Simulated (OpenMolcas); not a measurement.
# SnSiH4OF (SMILES [F][SnH][O][SiH3]), step by step, part 4 of 4

OpenMolcas 26.06. Earlier steps stand in the parts before.

## Step 6: The energy along one coordinate at MC-PDFT[tPBE](3,3)/ANO-RCC-VDZP (DKH2, RICD fitting) (run 5)

Input file step5.input:

```
>>> COPY $CurrDir/step2.RasOrb $Project.RasOrb
>>> ForEach K in (1, 2, 3, 4, 5, 6, 7, 8, 9)
&GATEWAY
Coord=$CurrDir/point$K.xyz
Basis=ANO-RCC-VDZP
Group=NoSym
RICD
&SEWARD
&RASSCF
FileOrb=$Project.RasOrb
Spin=2
Nactel=3 0 0
Inactive=41
Ras2=3
OrbListing=Nothing
&MCPDFT
KSDFT=T:PBE
>>> EndDo
```

The run is started by

```sh
$ export MOLCAS_MEM=1860
$ pymolcas step5.input > step5.log
```

The log of the run:

```text
--- Start Module: gateway ---

                                              &GATEWAY

                       available to each process: 1.9 GB of memory, 1 thread

++    Symmetry information:
      ---------------------

                    Character Table for C1

                             E
                    a        1  x, y, xy, Rz, z, xz, Ry, yz, Rx, I
--

++    Basis set information:
      ----------------------

      Basis set label: F.ANO-RCC...3S2P1D.

      Electronic valence basis set:
      ------------------
      Associated Effective Charge   9.000000 au
      Associated Actual Charge      9.000000 au
      Nuclear Model: Point charge

      Shell  nPrim  nBasis  Cartesian Spherical Contaminant
         s      14       3        X
         p       9       2        X
         d       4       1                 X

      Basis set label: SN.ANO-RCC...6S5P3D1F.

      Electronic valence basis set:
      ------------------
      Associated Effective Charge  50.000000 au
      Associated Actual Charge     50.000000 au
      Nuclear Model: Point charge

      Shell  nPrim  nBasis  Cartesian Spherical Contaminant
         s      22       6        X
         p      19       5        X
         d      13       3                 X
         f       5       1                 X

      Basis set label: O.ANO-RCC...3S2P1D.

      Electronic valence basis set:
      ------------------
      Associated Effective Charge   8.000000 au
      Associated Actual Charge      8.000000 au
      Nuclear Model: Point charge

      Shell  nPrim  nBasis  Cartesian Spherical Contaminant
         s      14       3        X
         p       9       2        X
         d       4       1                 X

      Basis set label: SI.ANO-RCC...4S3P1D.

      Electronic valence basis set:
      ------------------
      Associated Effective Charge  14.000000 au
      Associated Actual Charge     14.000000 au
      Nuclear Model: Point charge

      Shell  nPrim  nBasis  Cartesian Spherical Contaminant
         s      17       4        X
         p      12       3        X
         d       5       1                 X

      Basis set label: H.ANO-RCC...2S1P.

      Electronic valence basis set:
      ------------------
      Associated Effective Charge   1.000000 au
      Associated Actual Charge      1.000000 au
      Nuclear Model: Point charge

      Shell  nPrim  nBasis  Cartesian Spherical Contaminant
         s       8       2        X
         p       4       1        X
--

++    Molecular structure info:
      -------------------------

                    ************************************************
                    **** Cartesian Coordinates / bohr, angstrom ****
                    ************************************************

     Center  Label                x              y              z                     x              y              z
        1      F1              -3.229255       3.329497       1.666502             -1.708848       1.761894       0.881875
        2      SN2             -0.986906       3.599350      -1.194165             -0.522248       1.904694      -0.631925
        3      O3               0.204945       0.131325      -1.573811              0.108452       0.069494      -0.832825
[... 4 lines of this table left out ...]
        8      H8               2.322005      -1.176744       2.620247              1.228752      -0.622706       1.386575

                    ***************************************
                    *    InterNuclear Distances / bohr    *
                    ***************************************

               1 F1            2 SN2           3 O3            4 SI4           5 H5            6 H6
    1 F1       0.000000
    2 SN2      3.644773        0.000000
    3 O3       5.702777        3.686711        0.000000
    4 SI4      7.179436        6.331874        3.099682        0.000000
    5 H5       5.297400        2.963091        5.315994        8.309983        0.000000
    6 H6       9.838453        8.344025        4.799392        2.808036       10.011814        0.000000
    7 H7       7.540312        7.741782        4.858025        2.808191        9.296235        4.577103
    8 H8       7.213343        6.950518        4.876793        2.814686        9.558599        4.571790

               7 H7            8 H8
    7 H7       0.000000
    8 H8       4.570350        0.000000

                    *******************************************
                    *    InterNuclear Distances / angstrom    *
                    *******************************************

               1 F1            2 SN2           3 O3            4 SI4           5 H5            6 H6
    1 F1       0.000000
    2 SN2      1.928731        0.000000
    3 O3       3.017780        1.950923        0.000000
    4 SI4      3.799194        3.350683        1.640281        0.000000
    5 H5       2.803263        1.568000        2.813103        4.397454        0.000000
    6 H6       5.206285        4.415468        2.539729        1.485949        5.298024        0.000000
    7 H7       3.990161        4.096774        2.570756        1.486031        4.919356        2.422099
    8 H8       3.817137        3.678056        2.580688        1.489468        5.058193        2.419287

               7 H7            8 H8
    7 H7       0.000000
    8 H8       2.418525        0.000000

[... 152 lines left out ...]
      Convergence after 10 iterations
[... 12 lines left out ...]
      conf/sym  111     Coeff  Weight
[... 14 lines left out ...]
      RASSCF energy for state  1                  -6638.89513261
[... 42 lines left out ...]
      Dipole Moment (debye):
[... 148 lines left out ...]
      Wave function energy weight                0.00
[... 280 lines left out ...]
      Nuclear repulsion energy =  472.56532759
[... 89 lines left out ...]
      printout of CI-coefficients larger than  0.05 for root  1
[... 11 lines left out ...]
      *                                                    Final results                                                     *
[... 19 lines left out ...]
::    RASSCF root number  1 Total energy:  -6638.90376241
[... 122 lines left out ...]
      Spin density orbitals for root   1 are written to the SPDORB.1 file
[... 117 lines left out ...]
      Total MCPDFT energy for state   1                                 -6642.26963512
[... 297 lines left out ...]
      Convergence after  9 iterations
[... 12 lines left out ...]
      conf/sym  111     Coeff  Weight
[... 17 lines left out ...]
      RASSCF energy for state  1                  -6638.89875437
[... 42 lines left out ...]
      Dipole Moment (debye):
[... 148 lines left out ...]
      Wave function energy weight                0.00
[... 280 lines left out ...]
      Nuclear repulsion energy =  469.06526169
[... 89 lines left out ...]
      printout of CI-coefficients larger than  0.05 for root  1
[... 12 lines left out ...]
      *                                                    Final results                                                     *
[... 19 lines left out ...]
::    RASSCF root number  1 Total energy:  -6638.88352871
[... 123 lines left out ...]
      Spin density orbitals for root   1 are written to the SPDORB.1 file
[... 117 lines left out ...]
      Total MCPDFT energy for state   1                                 -6642.25222914
[... 297 lines left out ...]
      Convergence after 12 iterations
[... 12 lines left out ...]
      conf/sym  111     Coeff  Weight
[... 16 lines left out ...]
      RASSCF energy for state  1                  -6638.87005523
[... 42 lines left out ...]
      Dipole Moment (debye):
[... 148 lines left out ...]
      Wave function energy weight                0.00
[... 280 lines left out ...]
      Nuclear repulsion energy =  465.17684462
[... 89 lines left out ...]
      printout of CI-coefficients larger than  0.05 for root  1
[... 10 lines left out ...]
      *                                                    Final results                                                     *
[... 19 lines left out ...]
::    RASSCF root number  1 Total energy:  -6638.86944842
[... 122 lines left out ...]
      Spin density orbitals for root   1 are written to the SPDORB.1 file
[... 117 lines left out ...]
      Total MCPDFT energy for state   1                                 -6642.23485446
[... 297 lines left out ...]
      Convergence after 10 iterations
[... 12 lines left out ...]
      conf/sym  111     Coeff  Weight
[... 14 lines left out ...]
      RASSCF energy for state  1                  -6638.87123979
[... 42 lines left out ...]
      Dipole Moment (debye):
[... 148 lines left out ...]
      Wave function energy weight                0.00
[... 280 lines left out ...]
      Nuclear repulsion energy =  461.81882569
[... 89 lines left out ...]
      printout of CI-coefficients larger than  0.05 for root  1
[... 9 lines left out ...]
      *                                                    Final results                                                     *
[... 19 lines left out ...]
::    RASSCF root number  1 Total energy:  -6638.87197983
[... 122 lines left out ...]
      Spin density orbitals for root   1 are written to the SPDORB.1 file
[... 117 lines left out ...]
      Total MCPDFT energy for state   1                                 -6642.23624356
[... 298 lines left out ...]
      Convergence after  6 iterations
[... 12 lines left out ...]
      conf/sym  111     Coeff  Weight
[... 14 lines left out ...]
      RASSCF energy for state  1                  -6638.87205968
[... 42 lines left out ...]
      Dipole Moment (debye):
[... 65 lines left out ...]
      NBO located      1.000 non-bonded electrons on atom SN2
      NBO located      1.000 non-bonded electrons on atom SN2
      NBO located      1.000 non-bonded electrons on atom SN2
      NBO located      1.000 non-bonded electrons on atom SN2
      NBO located      1.000 non-bonded electrons on atom SN2
      NBO located      1.000 non-bonded electrons on atom SN2
      NBO located      1.000 non-bonded electrons on atom SN2
      NBO located      1.000 non-bonded electrons on atom SN2
      NBO located      1.000 non-bonded electrons on atom SN2
      NBO located      1.000 non-bonded electrons on atom SN2
      NBO located      1.000 non-bonded electrons on atom SN2
      NBO located      1.000 non-bonded electrons on atom SN2
      NBO located      1.000 non-bonded electrons on atom SN2
      NBO located      1.000 non-bonded electrons on atom O3
      NBO located      0.939 non-bonded electrons on atom O3
      NBO located      1.002 non-bonded electrons on atom SI4
      NBO located      0.998 non-bonded electrons on atom SI4
      NBO located      1.000 non-bonded electrons on atom SI4
      NBO located      0.999 non-bonded electrons on atom SI4
      NBO located      1.000 non-bonded electrons on atom SI4
      The remaining   11.075 electrons are to be considered as diffuse
--

--

      Average orbitals are written to the RASORB file
      Natural orbitals for root   1 are written to the RASORB.1 file
      Spin density orbitals for root   1 are written to the SPDORB.1 file

--- Stop Module: rasscf /rc=_RC_ALL_IS_WELL_ ---
--- Module rasscf spent 3 seconds ---

--- Start Module: mcpdft ---

                                              &MCPDFT

                       available to each process: 1.9 GB of memory, 1 thread

 ###############################################################################
 ###    WARNING: Deprecation warning: KSDF should be replaced                ###
 ###    with FUNC keyword                                                    ###
 ###############################################################################

++    Wave function specifications:
      -----------------------------

      Number of closed shell electrons          82
      Number of electrons in active shells       3
      Max number of holes in RAS1 space          0
      Max nr of electrons in RAS3 space          0
      Number of inactive orbitals               41
      Number of active orbitals                  3
      Number of secondary orbitals              65
      Spin quantum number                      0.5
      State symmetry                             1
      Number of CSFs                             8
      Number of RASSCF root(s) available         1
--

++    Orbital specifications:
      -----------------------

      Symmetry species                           1
                                                 a
      Frozen orbitals                            0
      Inactive orbitals                         41
      Active orbitals                            3
      RAS1 orbitals                              0
      RAS2 orbitals                              3
      RAS3 orbitals                              0
      Secondary orbitals                        65
      Deleted orbitals                           0
      Number of basis functions                109
--

++    MCPDFT specifications:
      ----------------------

      Cholesky decomposition                     On
      Type of calculation                        MC-PDFT
      On-Top Functional                          T:PBE
      Exchange scaling factor                    1.00
      Correlation scaling factor                 1.00
      Wave function energy weight                0.00
--

      Numerical integration parameters
      --------------------------------
      Radial quadrature type:                         MHL
      Size of radial grid:                            75
      Lebedev angular grid:                           29
      Angular grid pruned with the crowding factor:  3.00E+00
                                 and fading factor:  6.00E+00
      Screening threshold for integral computation:   1.00E-11
      Radial quadrature accuracy:                     1.00E-25
      Maximum batch size:                             128
      AO values are stored on disk

++    DFT functional specifications:
      ------------------------------
      Using Libxc version: 6.2.2
      Please cite the following reference:
      S. Lehtola, C. Steigemann, M. J.T. Oliveira, and M. A.L. Marques.,  SoftwareX 7, 1–5 (2018) doi:10.1016/j.softx.2017.11.002

      * Perdew, Burke & Ernzerhof
        - J. P. Perdew, K. Burke, and M. Ernzerhof.,  Phys. Rev. Lett. 77, 3865 (1996) doi:10.1103/PhysRevLett.77.3865
        - J. P. Perdew, K. Burke, and M. Ernzerhof.,  Phys. Rev. Lett. 78, 1396 (1997) doi:10.1103/PhysRevLett.78.1396
      * Perdew, Burke & Ernzerhof
        - J. P. Perdew, K. Burke, and M. Ernzerhof.,  Phys. Rev. Lett. 77, 3865 (1996) doi:10.1103/PhysRevLett.77.3865
        - J. P. Perdew, K. Burke, and M. Ernzerhof.,  Phys. Rev. Lett. 78, 1396 (1997) doi:10.1103/PhysRevLett.78.1396
--
   File JOBOLD not found -- use JOBIPH.
      The MO-coefficients are taken from the file:
      JOBIPH
 Reference MC-SCF energies taken from JOBIPH

++    MC-PDFT RESULTS, STATE 0001
      ---------------------------

      MCSCF reference energy                                            -6638.87205967

      Integrated total density:                                                 85.000
      Integrated alpha density before functional transformation:                43.000
      Integrated  beta density before functional transformation:                42.000
      Integrated alpha density  after functional transformation:                43.448
      Integrated  beta density  after functional transformation:                41.552
      Integrated alpha tau     before functional transformation:                 0.000
      Integrated  beta tau     before functional transformation:                 0.000
      Integrated alpha tau      after functional transformation:                 0.000
      Integrated  beta tau      after functional transformation:                 0.000
      NOTE:
      Densities after transformation are intermediate quantities
      and should not be interpreted as real spin densities

      Exchange energy scaling factor                                          1.000000
      Correlation energy scaling factor                                       1.000000

      Integrated alpha exchange energy                                     -102.319143
      Integrated beta  exchange energy                                     -101.634210
      Integrated  correlation   energy                                       -3.853979

      Nuclear Repulsion energy                                            460.09873069
      CASSCF contribution energy                                        -6434.42900230
      On-top energy                                                      -207.80733322

      Total MCPDFT energy for state   1                                 -6642.23633552
--

::    MCPDFT root number  1 Total energy:  -6642.23633552

--- Stop Module: mcpdft /rc=_RC_ALL_IS_WELL_ ---
--- Module mcpdft spent 1 second ---

>>> END FOREACH

.##################.
.# Happy landing! #.
.##################.

    Timing: Wall=143.41 User=133.05 System=10.15
```

Run time: 2.4 min. Hardware: 1 thread of Intel Xeon 6975P-C (Granite Rapids), shared host; peak memory 0.38 GiB.

The scan, from its lowest point:

```csv
H5–Sn2 (Å),energy (kJ/mol)
1.568,22.7
1.742,0.0
1.917,10.5
2.178,45.7
2.526,82.4
2.962,91.3
3.485,89.4
4.182,87.7
5.227,87.4
```

## Step 7: What came out

The summary covers parts 1 to 4.

| quantity | value |
| --- | --- |
| run 1, ROHF/ANO-RCC-MB: total energy | -6638.56525 Eh |
| run 1, ROHF/ANO-RCC-MB: dipole moment | 2.78 D |
| run 2, CASSCF(3,3)/ANO-RCC-VDZP: total energy | -6638.90376 Eh |
| run 2, CASSCF(3,3)/ANO-RCC-VDZP: dipole moment (CASSCF density) | 3.60 D |
| run 3, CASPT2(3,3)/ANO-RCC-VDZP: lowest energy of the scan | -6639.78856 Eh |
| run 4, SC-NEVPT2(3,3)/ANO-RCC-VDZP: lowest energy of the scan | -6639.78356 Eh |
| run 5, MC-PDFT[tPBE](3,3)/ANO-RCC-VDZP: lowest energy of the scan | -6642.26964 Eh |

Mulliken charges (run 1, ROHF/ANO-RCC-MB) run from -0.90 on O3 to +1.17 on Sn2; they depend strongly on the basis. Mulliken charges (run 2, CASSCF(3,3)/ANO-RCC-VDZP) run from -1.04 on O3 to +1.42 on Sn2.
